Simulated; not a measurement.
# ZnO (zincite): a point defect seen from the nuclei (Br on an O site), part 2 of 3

How do the nuclei near a point defect see it? The defect is Br on an O site in ZnO (zincite) (cell charge 0), first unrelaxed. The cell is a supercell built from an entry of the Crystallography Open Database (COD). Planned: a single point, then a relaxation, then a check of symmetry.

DFT, PBE, plane-wave PAW, default files, scalar-relativistic, as far as a step names no other. Earlier steps stand in the parts before.

## (3) Ions relaxed

input.yaml, as its differences from that of step 2:

```diff
@@ -54,5 +54,4 @@
     contact_densities: true
-  write_density: true
-  write_potential: true
-  elf: true
-  volumetric_format: npy
+relax:
+  f_tol: 0.03
+  max_steps: 40
```

Run with:

```console
$ dft run input.yaml --threads 4 --pin off --max-ram 8192MiB --backend cpu --events-out ev --progress --plain --runs-dir out
```

The log of the run:

```text
[... 1 line left out ...]
Warning: RAYON_NUM_THREADS=4 ignored (pool sized by the plan → 4); use --threads N
Engine: dft, aarch64-unknown-linux-gnu
Pseudopotentials: kind: paw
Pseudopotential: Zn, paw, valence charge 12, recommended cutoff 420 eV (normal), Zn.paw
Pseudopotential: Br, paw, valence charge 7, recommended cutoff 420 eV (normal), Br.paw
Pseudopotential: O, paw, valence charge 6, recommended cutoff 420 eV (normal), O.paw
Functional definition: PBE
  parameter kappa = 0.804
  parameter beta = 0.06672455060314922
  exchange = pbe_x(kappa = kappa, mu = beta*pi^2/3)
  correlation = pbe_c(beta = beta)
Crystal: 32 atoms, lattice volume = 380.787 Å³
Basis set: ecut = 420 eV, 7475 PW (Γ), exchange–correlation on 90×90×144 points (8 copies of the dense FFT grid, shifted against one another)
Bands: 177, of which v1, the nominal top of the filled ones, is band 145 counted from 1 (144 counted from 0)
Symmetry: 6 space group operations
Space group: P3m1 (ITA 156), of the structure as read, at distance tolerance 7.2e-5 Å
Magnetic group: BNS 156.49 (UNI 1279), of the structure as read, at distance tolerance 7.2e-5 Å
k-points: 6 of 18 (time reversal used)
Non-local potential: Zn, projectors of the file, l = 0: 2, l = 1: 2, l = 2: 3, l = 3: 1
Non-local potential: Br, projectors of the file, l = 0: 2, l = 1: 2, l = 2: 2
Non-local potential: O, projectors of the file, l = 0: 2, l = 1: 2, l = 2: 1
PAW form: soft (Blöchl's): semilocal exchange-correlation on the pseudo side does not see the compensation charge
PAW one-centre angular grid: Zn, 590 points (default); XC on 64 Gauss nodes
PAW one-centre angular grid: Br, 110 points (default); XC on 64 Gauss nodes
PAW one-centre angular grid: O, 110 points (default); XC on 64 Gauss nodes
Initial density: superposition of atomic densities (chi_scale 0.1, normalization cell, long waves kept (reshape's long-wave potential 0.23 eV rms))
Starting moments: Σ|m| = 1 μB on 1 of 32 sites
Initial wavefunctions: pseudopotential atomic-orbital guess
Functional: x = pbe(κ = 0.804, μ = 0.2195149727645171), c = pbe(β = 0.06672455060314922)
SCF iter   1: F=—  HF=-64404.613941 eV  |F-HF|=—  |Δ(HF+E_count)|=         —  Δρ=4.87e-2 (↑4.87e-2 ↓4.83e-2)  dr2=1.98e1  dr2_m=1.66e-1  M=0.000 μB ∫|m|=0.112 μB  β_m=0.30  ethr=3.10e-3  ⟨swp⟩=6.1  Hψ=8919  notcnv=0  defer=35
preconditioner: auto → Resta (q_TF=auto, 2.606 Å⁻¹)  ε∞=6.3  [insulator: Δε(μ)=0.568 eV  Ē_g=14.020 eV  σ=0.010 eV  W_gap=1.00  n_scr=110 (ndim 8)  ℏωp=32.3 eV  f_vac=0.000  D(μ)=0.00/eV (n_scr^D=0)  ε∞_Penn≈6.3]
spin=Collinear: Resta preconditioning applied to the charge; magnetization (m = ρ↑ − ρ↓) channel mixes plain (no charge-response kernel on spin).
SCF iter   2: F=—  HF=-64399.774478 eV  |F-HF|=—  |Δ(HF+E_count)|=    4.84e0  Δρ=2.61e-2 (↑2.61e-2 ↓2.58e-2)  dr2=6.37e0  dr2_m=8.63e-2  M=0.000 μB ∫|m|=0.084 μB  β_m=0.30  ethr=3.10e-3  ⟨swp⟩=2.0  Hψ=4036  notcnv=0  defer=308
SCF iter   3: F=—  HF=-64397.987538 eV  |F-HF|=—  |Δ(HF+E_count)|=    1.79e0  Δρ=7.90e-3 (↑7.90e-3 ↓7.79e-3)  dr2=7.15e-1  dr2_m=4.47e-2  M=0.000 μB ∫|m|=0.063 μB  β_m=0.30  ethr=2.20e-3  ⟨swp⟩=2.1  Hψ=3388  notcnv=0  defer=302
SCF iter   4: F=—  HF=-64397.699208 eV  |F-HF|=—  |Δ(HF+E_count)|=   2.88e-1  Δρ=4.13e-3 (↑3.82e-3 ↓4.13e-3)  dr2=7.27e-2  dr2_m=2.31e-2  M=0.000 μB ∫|m|=0.047 μB  β_m=0.30  ethr=2.48e-4  ⟨swp⟩=2.4  Hψ=3845  notcnv=0  defer=302
SCF iter   5: F=—  HF=-64397.787006 eV  |F-HF|=—  |Δ(HF+E_count)|=   8.78e-2  Δρ=3.83e-3 (↑3.61e-3 ↓3.83e-3)  dr2=6.66e-2  dr2_m=1.21e-2  M=0.000 μB ∫|m|=0.035 μB  β_m=0.30  ethr=2.52e-5  ⟨swp⟩=2.2  Hψ=3915  notcnv=0  defer=296
SCF iter   6: F=—  HF=-64397.791401 eV  |F-HF|=—  |Δ(HF+E_count)|=   4.40e-3  Δρ=1.78e-3 (↑1.71e-3 ↓1.78e-3)  dr2=9.95e-3  dr2_m=6.29e-3  M=0.000 μB ∫|m|=0.026 μB  β_m=0.30  ethr=2.30e-5  ⟨swp⟩=2.0  Hψ=2311  notcnv=0  defer=296
SCF iter   7: F=—  HF=-64397.781178 eV  |F-HF|=—  |Δ(HF+E_count)|=   1.02e-2  Δρ=1.06e-3 (↑1.06e-3 ↓1.00e-3)  dr2=6.20e-4  dr2_m=3.30e-3  M=0.000 μB ∫|m|=0.019 μB  β_m=0.30  ethr=3.44e-6  ⟨swp⟩=2.0  Hψ=3583  notcnv=0  defer=296
Mixer restart at iter 7: flushing history
spin-set hold released at iteration 7 (site moments contracting): the magnetisation degrees of freedom join the quasi-Newton model from the next iteration; the mixer history was flushed
SCF iter   8: F=—  HF=-64397.784404 eV  |F-HF|=—  |Δ(HF+E_count)|=   3.23e-3  Δρ=8.02e-4 (↑8.02e-4 ↓7.48e-4)  dr2=5.07e-4  dr2_m=1.73e-3  M=0.000 μB ∫|m|=0.014 μB  β_m=0.65  ethr=2.14e-7  ⟨swp⟩=2.2  Hψ=3563  notcnv=0  defer=296
SCF iter   9: F=—  HF=-64397.788671 eV  |F-HF|=—  |Δ(HF+E_count)|=   4.27e-3  Δρ=1.18e-4 (↑1.17e-4 ↓1.18e-4)  dr2=1.10e-4  dr2_m=6.40e-6  M=-0.000 μB ∫|m|=0.002 μB  β_m=0.57  ethr=1.76e-7  ⟨swp⟩=2.5  Hψ=3670  notcnv=0  defer=296
SCF iter  10: F=—  HF=-64397.788460 eV  |F-HF|=—  |Δ(HF+E_count)|=   2.11e-4  Δρ=7.40e-5 (↑7.40e-5 ↓7.19e-5)  dr2=6.36e-5  dr2_m=4.11e-6  M=-0.000 μB ∫|m|=0.001 μB  β_m=0.68  ethr=3.80e-8  ⟨swp⟩=2.0  Hψ=3588  notcnv=0  defer=296
SCF iter  11: F=-64397.788469 eV  HF=-64397.788465 eV  |F-HF|=3.65e-6  |Δ(HF+E_count)|=   4.68e-6  Δρ=2.16e-5 (↑2.16e-5 ↓1.94e-5)  dr2=8.33e-6  dr2_m=4.88e-8  M=0.000 μB ∫|m|=0.000 μB  ethr=7.79e-9  ⟨swp⟩=3.1  Hψ=7553  notcnv=0
WARN: the starting moments were not kept: the SCF closed with an absolute magnetisation of 3.4e-4 μB, where they sum to 1 μB in size (1 site). That is at most 0.1 of that sum. Measured as dr2_m measures the in/out step, that magnetisation stands 5.9e-9 eV from none, at or under the dr2_threshold of 2.3e-5 eV: it is no larger than a step whose dr2_m would equal this threshold. The system may hold no moment; this SCF shows only that its start led to no more than that. To try another start: raise the starting moments (crystal.atoms[].spin, magnetization.per_species, magnetization.initial_magnetization, or on a non-collinear deck that types none of these the spinor_matrix: blocks that start its atoms; where the total moment is fixed, keep their sum and leave initial_magnetization as it is; typed ones take the place of any that the run laid by itself, positive ones on a crystal's lanthanoids without a Hubbard term where scf.initial_density.shell_occupations: [] is typed) or, if the notice of its spin-set hold's release reads "site moments contracting" or "site moments show no strong build", lengthen the hold (scf.mixing.spin_hold: { on: { confirm: 4 } }). Each may lead to a state that holds a moment. A second SCF, from the converged charge density, with the starting moments and any scf.initial_density.shell_occupations laid on it anew, would have followed, and was not run: the deck does not ask for one (magnetization.retry_lost_moments is false, the default). To let it run, set magnetization.retry_lost_moments: true and run the deck again, where that key's refused combinations let it; where memory then withholds it, that run's warning says so.
SCF 1 converged in 11 iterations: F = -64397.788469 eV  dr2 = 8.33e-6
relax step   1: F+E_penalty+E_count = -64397.78846882 eV  Δ(F+E_penalty+E_count) = +0.000e0 eV  max|allowed force component| = 8.777e0 eV/Å  Δτ_max = 0.0000 Å  (11 SCF iters, dr2 threshold 2.25e-5 eV, accepted)
[... 15 lines left out ...]
relax step   2: F+E_penalty+E_count = -64401.80993312 eV  Δ(F+E_penalty+E_count) = -4.021e0 eV  max|allowed force component| = 3.457e0 eV/Å  Δτ_max = 0.1949 Å  (7 SCF iters, dr2 threshold 1.00e-4 eV, accepted)
[... 21 lines left out ...]
relax step   4: F+E_penalty+E_count = -64403.27478375 eV  Δ(F+E_penalty+E_count) = -3.189e-1 eV  max|allowed force component| = 1.839e-1 eV/Å  Δτ_max = 0.2000 Å  (6 SCF iters, dr2 threshold 1.00e-4 eV, accepted)
[... 25 lines left out ...]
relax step   6: F+E_penalty+E_count = -64403.30214173 eV  Δ(F+E_penalty+E_count) = -5.869e-3 eV  max|allowed force component| = 1.078e-1 eV/Å  Δτ_max = 0.0646 Å  (9 SCF iters, accepted)
[... 19 lines left out ...]
relax step   8: F+E_penalty+E_count = -64403.30548874 eV  Δ(F+E_penalty+E_count) = -1.433e-6 eV  max|allowed force component| = 2.262e-2 eV/Å  Δτ_max = 0.0000 Å  (4 SCF iters, accepted)
NSCF: frozen V_eff on 6 k-points
[... 1 line left out ...]
SCF converged after 4 iterations
Magnetization: -0.0000 μB (144.5000 up, 144.5000 down)
Absolute magnetization: 0.0000 μB (∫|ρ↑−ρ↓|, with the PAW one-centre terms)
Spin contamination: 0.0000 ħ² per cell (⟨S²⟩ above its minimum at these occupations)
Per-site moments (μB) at R_I (Å): [(2.0242461475379303e-8, 0.7933245071436422), (8.422456680518423e-10, 0.8007914481336161), (2.024246150655771e-8, 0.7933245071436421), (8.42245582360111e-10, 0.8007914481336162), (2.024246149216093e-8, 0.7933245071436419), (8.422455378916456e-10, 0.8007914481336162), (-1.7379968465942958e-10, 0.8104843774821411), (-2.5069691384994963e-10, 0.8081117342947127), (-2.560611944531504e-8, 0.7983492972709377), (8.618002297210096e-10, 0.8118028778941667), (5.595119416707963e-10, 0.8092823644045901), (6.138559518280379e-10, 0.8018637083930282), (5.595121728879173e-10, 0.8092823644045906), (6.13856202367751e-10, 0.8018637083930282), (5.595118589900582e-10, 0.8092823644045901), (6.138559973474171e-10, 0.8018637083930282), (2.084266592997119e-7, 0.9828628353054982), (2.2060896737332772e-8, 0.8230747862305096), (3.84294067417017e-9, 0.8010742268957443), (-2.8480448254728862e-9, 0.8007914481336162), (3.842940622588921e-9, 0.8010742268957438), (-2.848044850408679e-9, 0.8007914481336161), (3.842940666894995e-9, 0.8010742268957443), (-2.848044733084077e-9, 0.8007914481336162), (-2.8921037776133795e-8, 0.7933245071436422), (6.624245676954153e-9, 0.7983492972709377), (-2.8921037857886996e-8, 0.7933245071436421), (6.624245538101338e-9, 0.7983492972709378), (-2.8921037813701526e-8, 0.7933245071436419), (6.624245647105856e-9, 0.798349297270938), (1.2305648798180889e-9, 0.8066735888971459), (7.788967264641143e-9, 0.8081117342947127)]
Free energy (F): -64403.305489 eV
Harris-Foulkes:  -64403.305489 eV  (|F-HF|=8.42e-9)
Internal energy: -64403.305489 eV  (E = F + TS)
E sigma→0 (E₀):  -64403.305489 eV
Fermi energy:    10.156482 eV
--- Per-component energies (eV) ---
[... 14 lines left out ...]
--- Forces (eV/Å), atoms counted from 1 ---
  atom   1  Zn     0.00881440    -0.00508900    -0.00716161
  atom   2  Zn     0.00059070    -0.00034104     0.00557014
  atom   3  Zn     0.00000000     0.01017799    -0.00716161
  atom   4  Zn     0.00000000     0.00068208     0.00557014
  atom   5  Zn    -0.00881440    -0.00508900    -0.00716161
  atom   6  Zn    -0.00059070    -0.00034104     0.00557014
[... 26 lines left out ...]
  max |Σ_I F_I| component: 4.34e-6 eV/Å
--- Stress (GPa, compression-positive) ---
       11.823833       0.000000       0.000000
        0.000000      11.823833       0.000000
        0.000000       0.000000      13.121166
  P = ⅓ Tr σ = 12.2563 GPa (122.563 kbar)
--- PAW observables at the nuclei: V_zz in 10²¹ V/m², potentials from the cell's mean, atoms counted from 1 ---
  atom   1  Zn V_zz =    +8.886209   η = 0.1517   by run symmetry: allowed   C_q = +26.2138 MHz
            electrostatic potential = -3944.906077 V   contact ρ = 166598.712546 e/Å³   contact ρ_s (e/Å³): all electrons -0.000002, valence -0.000002
  atom   2  Zn V_zz =    -2.736496   η = 0.5323   by run symmetry: allowed   C_q = -8.0725 MHz
            electrostatic potential = -3945.755755 V   contact ρ = 166593.538493 e/Å³   contact ρ_s (e/Å³): all electrons +0.000000, valence +0.000000
  atom   3  Zn V_zz =    +8.886209   η = 0.1517   by run symmetry: allowed   C_q = +26.2138 MHz
            electrostatic potential = -3944.906077 V   contact ρ = 166598.712546 e/Å³   contact ρ_s (e/Å³): all electrons -0.000002, valence -0.000002
  atom   4  Zn V_zz =    -2.736496   η = 0.5323   by run symmetry: allowed   C_q = -8.0725 MHz
            electrostatic potential = -3945.755755 V   contact ρ = 166593.538494 e/Å³   contact ρ_s (e/Å³): all electrons +0.000000, valence +0.000000
  atom   5  Zn V_zz =    +8.886209   η = 0.1517   by run symmetry: allowed   C_q = +26.2138 MHz
            electrostatic potential = -3944.906077 V   contact ρ = 166598.712546 e/Å³   contact ρ_s (e/Å³): all electrons -0.000002, valence -0.000002
  atom   6  Zn V_zz =    -2.736496   η = 0.5323   by run symmetry: allowed   C_q = -8.0725 MHz
            electrostatic potential = -3945.755755 V   contact ρ = 166593.538493 e/Å³   contact ρ_s (e/Å³): all electrons +0.000000, valence +0.000000
  atom   7  Zn V_zz =    +0.674718   η = 0.0000   by run symmetry: allowed   C_q = +1.9904 MHz
            electrostatic potential = -3945.678912 V   contact ρ = 166592.818177 e/Å³   contact ρ_s (e/Å³): all electrons +0.000001, valence +0.000000
  atom   8  Zn V_zz =    -0.923496   η = 0.0000   by run symmetry: allowed   C_q = -2.7243 MHz
            electrostatic potential = -3945.829800 V   contact ρ = 166592.843741 e/Å³   contact ρ_s (e/Å³): all electrons +0.000000, valence +0.000000
  atom   9  Zn V_zz =   +10.669480   η = 0.0000   by run symmetry: allowed   C_q = +31.4744 MHz
            electrostatic potential = -3945.313238 V   contact ρ = 166596.103938 e/Å³   contact ρ_s (e/Å³): all electrons +0.000001, valence +0.000001
  atom  10  Zn V_zz =    +0.995774   η = 0.0000   by run symmetry: allowed   C_q = +2.9375 MHz
            electrostatic potential = -3945.548404 V   contact ρ = 166593.459225 e/Å³   contact ρ_s (e/Å³): all electrons +0.000000, valence +0.000000
  atom  11  Zn V_zz =    +1.318401   η = 0.6367   by run symmetry: allowed   C_q = +3.8892 MHz
            electrostatic potential = -3945.810209 V   contact ρ = 166592.600550 e/Å³   contact ρ_s (e/Å³): all electrons +0.000000, valence -0.000000
  atom  12  Zn V_zz =    -1.673449   η = 0.1582   by run symmetry: allowed   C_q = -4.9366 MHz
            electrostatic potential = -3945.660134 V   contact ρ = 166593.502747 e/Å³   contact ρ_s (e/Å³): all electrons +0.000000, valence +0.000000
  atom  13  Zn V_zz =    +1.318401   η = 0.6367   by run symmetry: allowed   C_q = +3.8892 MHz
            electrostatic potential = -3945.810209 V   contact ρ = 166592.600550 e/Å³   contact ρ_s (e/Å³): all electrons +0.000000, valence -0.000000
  atom  14  Zn V_zz =    -1.673449   η = 0.1582   by run symmetry: allowed   C_q = -4.9366 MHz
            electrostatic potential = -3945.660134 V   contact ρ = 166593.502748 e/Å³   contact ρ_s (e/Å³): all electrons +0.000000, valence +0.000000
  atom  15  Zn V_zz =    +1.318401   η = 0.6367   by run symmetry: allowed   C_q = +3.8892 MHz
            electrostatic potential = -3945.810209 V   contact ρ = 166592.600550 e/Å³   contact ρ_s (e/Å³): all electrons +0.000000, valence -0.000000
  atom  16  Zn V_zz =    -1.673449   η = 0.1582   by run symmetry: allowed   C_q = -4.9366 MHz
            electrostatic potential = -3945.660134 V   contact ρ = 166593.502747 e/Å³   contact ρ_s (e/Å³): all electrons +0.000000, valence +0.000000
  atom  17  Br V_zz =    +1.576494   η = 0.0000   by run symmetry: allowed   C_q = +9.8310 MHz
            electrostatic potential = -4909.754026 V   contact ρ = 293243.151438 e/Å³   contact ρ_s (e/Å³): all electrons -0.000023, valence -0.000023
  atom  18  O  V_zz =    +0.781378   η = 0.0000   by run symmetry: allowed   C_q = -0.4833 MHz
            electrostatic potential = -624.619617 V   contact ρ = 2158.076034 e/Å³   contact ρ_s (e/Å³): all electrons +0.000000, valence +0.000000
  atom  19  O  V_zz =    +3.582216   η = 0.6559   by run symmetry: allowed   C_q = -2.2157 MHz
            electrostatic potential = -624.507608 V   contact ρ = 2157.575389 e/Å³   contact ρ_s (e/Å³): all electrons +0.000000, valence +0.000000
  atom  20  O  V_zz =    +0.617404   η = 0.8600   by run symmetry: allowed   C_q = -0.3819 MHz
            electrostatic potential = -624.652517 V   contact ρ = 2157.134726 e/Å³   contact ρ_s (e/Å³): all electrons +0.000000, valence +0.000000
  atom  21  O  V_zz =    +3.582216   η = 0.6559   by run symmetry: allowed   C_q = -2.2157 MHz
            electrostatic potential = -624.507608 V   contact ρ = 2157.575389 e/Å³   contact ρ_s (e/Å³): all electrons +0.000000, valence +0.000000
  atom  22  O  V_zz =    +0.617404   η = 0.8600   by run symmetry: allowed   C_q = -0.3819 MHz
            electrostatic potential = -624.652517 V   contact ρ = 2157.134726 e/Å³   contact ρ_s (e/Å³): all electrons -0.000000, valence +0.000000
  atom  23  O  V_zz =    +3.582216   η = 0.6559   by run symmetry: allowed   C_q = -2.2157 MHz
            electrostatic potential = -624.507608 V   contact ρ = 2157.575389 e/Å³   contact ρ_s (e/Å³): all electrons +0.000000, valence +0.000000
  atom  24  O  V_zz =    +0.617404   η = 0.8600   by run symmetry: allowed   C_q = -0.3819 MHz
            electrostatic potential = -624.652517 V   contact ρ = 2157.134726 e/Å³   contact ρ_s (e/Å³): all electrons +0.000000, valence +0.000000
  atom  25  O  V_zz =    +2.016831   η = 0.9435   by run symmetry: allowed   C_q = -1.2475 MHz
            electrostatic potential = -624.462195 V   contact ρ = 2157.763649 e/Å³   contact ρ_s (e/Å³): all electrons -0.000000, valence -0.000001
  atom  26  O  V_zz =    -2.774447   η = 0.9393   by run symmetry: allowed   C_q = +1.7161 MHz
            electrostatic potential = -624.769672 V   contact ρ = 2157.205580 e/Å³   contact ρ_s (e/Å³): all electrons +0.000000, valence +0.000000
  atom  27  O  V_zz =    +2.016831   η = 0.9435   by run symmetry: allowed   C_q = -1.2475 MHz
            electrostatic potential = -624.462195 V   contact ρ = 2157.763649 e/Å³   contact ρ_s (e/Å³): all electrons -0.000000, valence -0.000001
  atom  28  O  V_zz =    -2.774447   η = 0.9393   by run symmetry: allowed   C_q = +1.7161 MHz
            electrostatic potential = -624.769672 V   contact ρ = 2157.205580 e/Å³   contact ρ_s (e/Å³): all electrons +0.000000, valence +0.000000
  atom  29  O  V_zz =    +2.016831   η = 0.9435   by run symmetry: allowed   C_q = -1.2475 MHz
            electrostatic potential = -624.462195 V   contact ρ = 2157.763649 e/Å³   contact ρ_s (e/Å³): all electrons -0.000000, valence -0.000001
  atom  30  O  V_zz =    -2.774447   η = 0.9393   by run symmetry: allowed   C_q = +1.7161 MHz
            electrostatic potential = -624.769672 V   contact ρ = 2157.205580 e/Å³   contact ρ_s (e/Å³): all electrons +0.000000, valence +0.000000
  atom  31  O  V_zz =    -0.047779   η = 0.0000   by run symmetry: allowed   C_q = +0.0296 MHz
            electrostatic potential = -624.562636 V   contact ρ = 2157.355716 e/Å³   contact ρ_s (e/Å³): all electrons +0.000000, valence +0.000000
  atom  32  O  V_zz =    -0.214980   η = 0.0000   by run symmetry: allowed   C_q = +0.1330 MHz
            electrostatic potential = -624.710217 V   contact ρ = 2157.306271 e/Å³   contact ρ_s (e/Å³): all electrons -0.000000, valence -0.000000
--- Band table (eV; the first three rows and the last of 12) ---
[... 4 lines left out ...]
--- Relaxed structure (8 steps of the walk, 8 accepted, 0 SCFs on fresh bases) ---
  F+E_penalty+E_count = -64403.30548874 eV   max|allowed force component| = 2.262e-2 eV/Å
  atoms:
[... 32 lines left out ...]
--- Löwdin populations: 32 sites ---
  site symbol       q [e]    m [muB]
[... 32 lines left out ...]
  spilling = 0.009735 (of n_electrons = 289.000000)
```

It took 3.3 min on 4 threads of Arm Neoverse V1, shared host; peak memory 2.1 GiB.

Relaxation path:

| step | energy change (eV) | largest force component (eV/Å) |
| --- | --- | --- |
| 1 | 0.0000 | 8.777 |
| 2 | -4.0215 | 3.457 |
| 3 | -5.1674 | 1.466 |
| 4 | -5.4863 | 0.184 |
| 5 | -5.5078 | 0.093 |
| 6 | -5.5137 | 0.108 |
| 7 | -5.5170 | 0.023 |
| 8 | -5.5170 | 0.023 |

Largest displacement: 0.687 Å (atom 9, Zn); mean 0.120 Å.


Against step 2 (V_zz in 10²¹ V/m²; 9 of 16 rows, with the four largest changes of size):

| site | atoms | V_zz, PBE | V_zz, PBE relaxed | η, PBE | η, PBE relaxed |
| --- | --- | --- | --- | --- | --- |
| Br | 17 | -1.57 | 1.58 | 0.00 | 0.00 |
| Zn9 | 9 | 0.033 | 10.67 | 0.00 | 0.00 |
| Zn1 | 1, 3, 5 | 0.67 | 8.89 | 0.74 | 0.15 |
| O25 | 25, 27, 29 | 0.68 | 2.02 | 0.49 | 0.94 |
| O26 | 26, 28, 30 | 0.68 | -2.77 | 0.51 | 0.94 |
| Zn10 | 10 | 0.031 | 1.00 | 0.00 | 0.00 |
| O19 | 19, 21, 23 | -0.90 | 3.58 | 0.91 | 0.66 |
| Zn11 | 11, 13, 15 | 0.70 | 1.32 | 0.70 | 0.64 |
| Zn7 | 7 | -0.90 | 0.67 | 0.00 | 0.00 |

Like atoms gathered into sites: 11 of 16, those nearest the defect, the farthest of each element and the two largest gradients.

| site | atoms | distance from the defect (Å) | V_zz (10²¹ V/m²) | η | C_Q (MHz) |
| --- | --- | --- | --- | --- | --- |
| Br | 17 | 0.00 | 1.58 | 0.00 | 9.83 (⁸¹Br) |
| Zn1 | 1, 3, 5 | 2.38 | 8.89 | 0.15 | 26.2 (⁶⁷Zn) |
| Zn9 | 9 | 2.49 | 10.67 | 0.00 | 31.5 (⁶⁷Zn) |
| O26 | 26, 28, 30 | 3.17 | -2.77 | 0.94 | 1.72 (¹⁷O) |
| O19 | 19, 21, 23 | 3.25 | 3.58 | 0.66 | -2.22 (¹⁷O) |
| O25 | 25, 27, 29 | 3.45 | 2.02 | 0.94 | -1.25 (¹⁷O) |
| Zn10 | 10 | 3.50 | 1.00 | 0.00 | 2.94 (⁶⁷Zn) |
| Zn11 | 11, 13, 15 | 3.72 | 1.32 | 0.64 | 3.89 (⁶⁷Zn) |
| Zn7 | 7 | 3.83 | 0.67 | 0.00 | 1.99 (⁶⁷Zn) |
| Zn8 | 8 | 5.72 | -0.92 | 0.00 | -2.72 (⁶⁷Zn) |
| O20 | 20, 22, 24 | 5.98 | 0.62 | 0.86 | -0.382 (¹⁷O) |

Direction of the V_zz axis (Cartesian unit vector):

| site | atom | x | y | z |
| --- | --- | --- | --- | --- |
| Zn1 | 1 | 0.83 | -0.48 | -0.28 |
| Zn2 | 2 | 0.50 | 0.87 | 0.00 |
| Zn7 | 7 | 0.00 | 0.00 | 1.00 |
| Zn8 | 8 | 0.00 | 0.00 | 1.00 |
| Zn9 | 9 | 0.00 | 0.00 | 1.00 |
| Zn10 | 10 | 0.00 | 0.00 | 1.00 |
| Zn11 | 11 | -0.32 | -0.19 | 0.93 |
| Zn12 | 12 | -0.60 | -0.35 | 0.72 |
| Br | 17 | 0.00 | 0.00 | 1.00 |
| O18 | 18 | 0.00 | 0.00 | 1.00 |

The sizes of the gradients above 0.15 moved by over a factor of two in the median, over a factor of two at the site that moves most (small gradients counted from 0.15; Zn9, 0.033 to 10.67), with a change of sign at Br, O26, O19 and others.

(Part 2 of 3 ends here.)
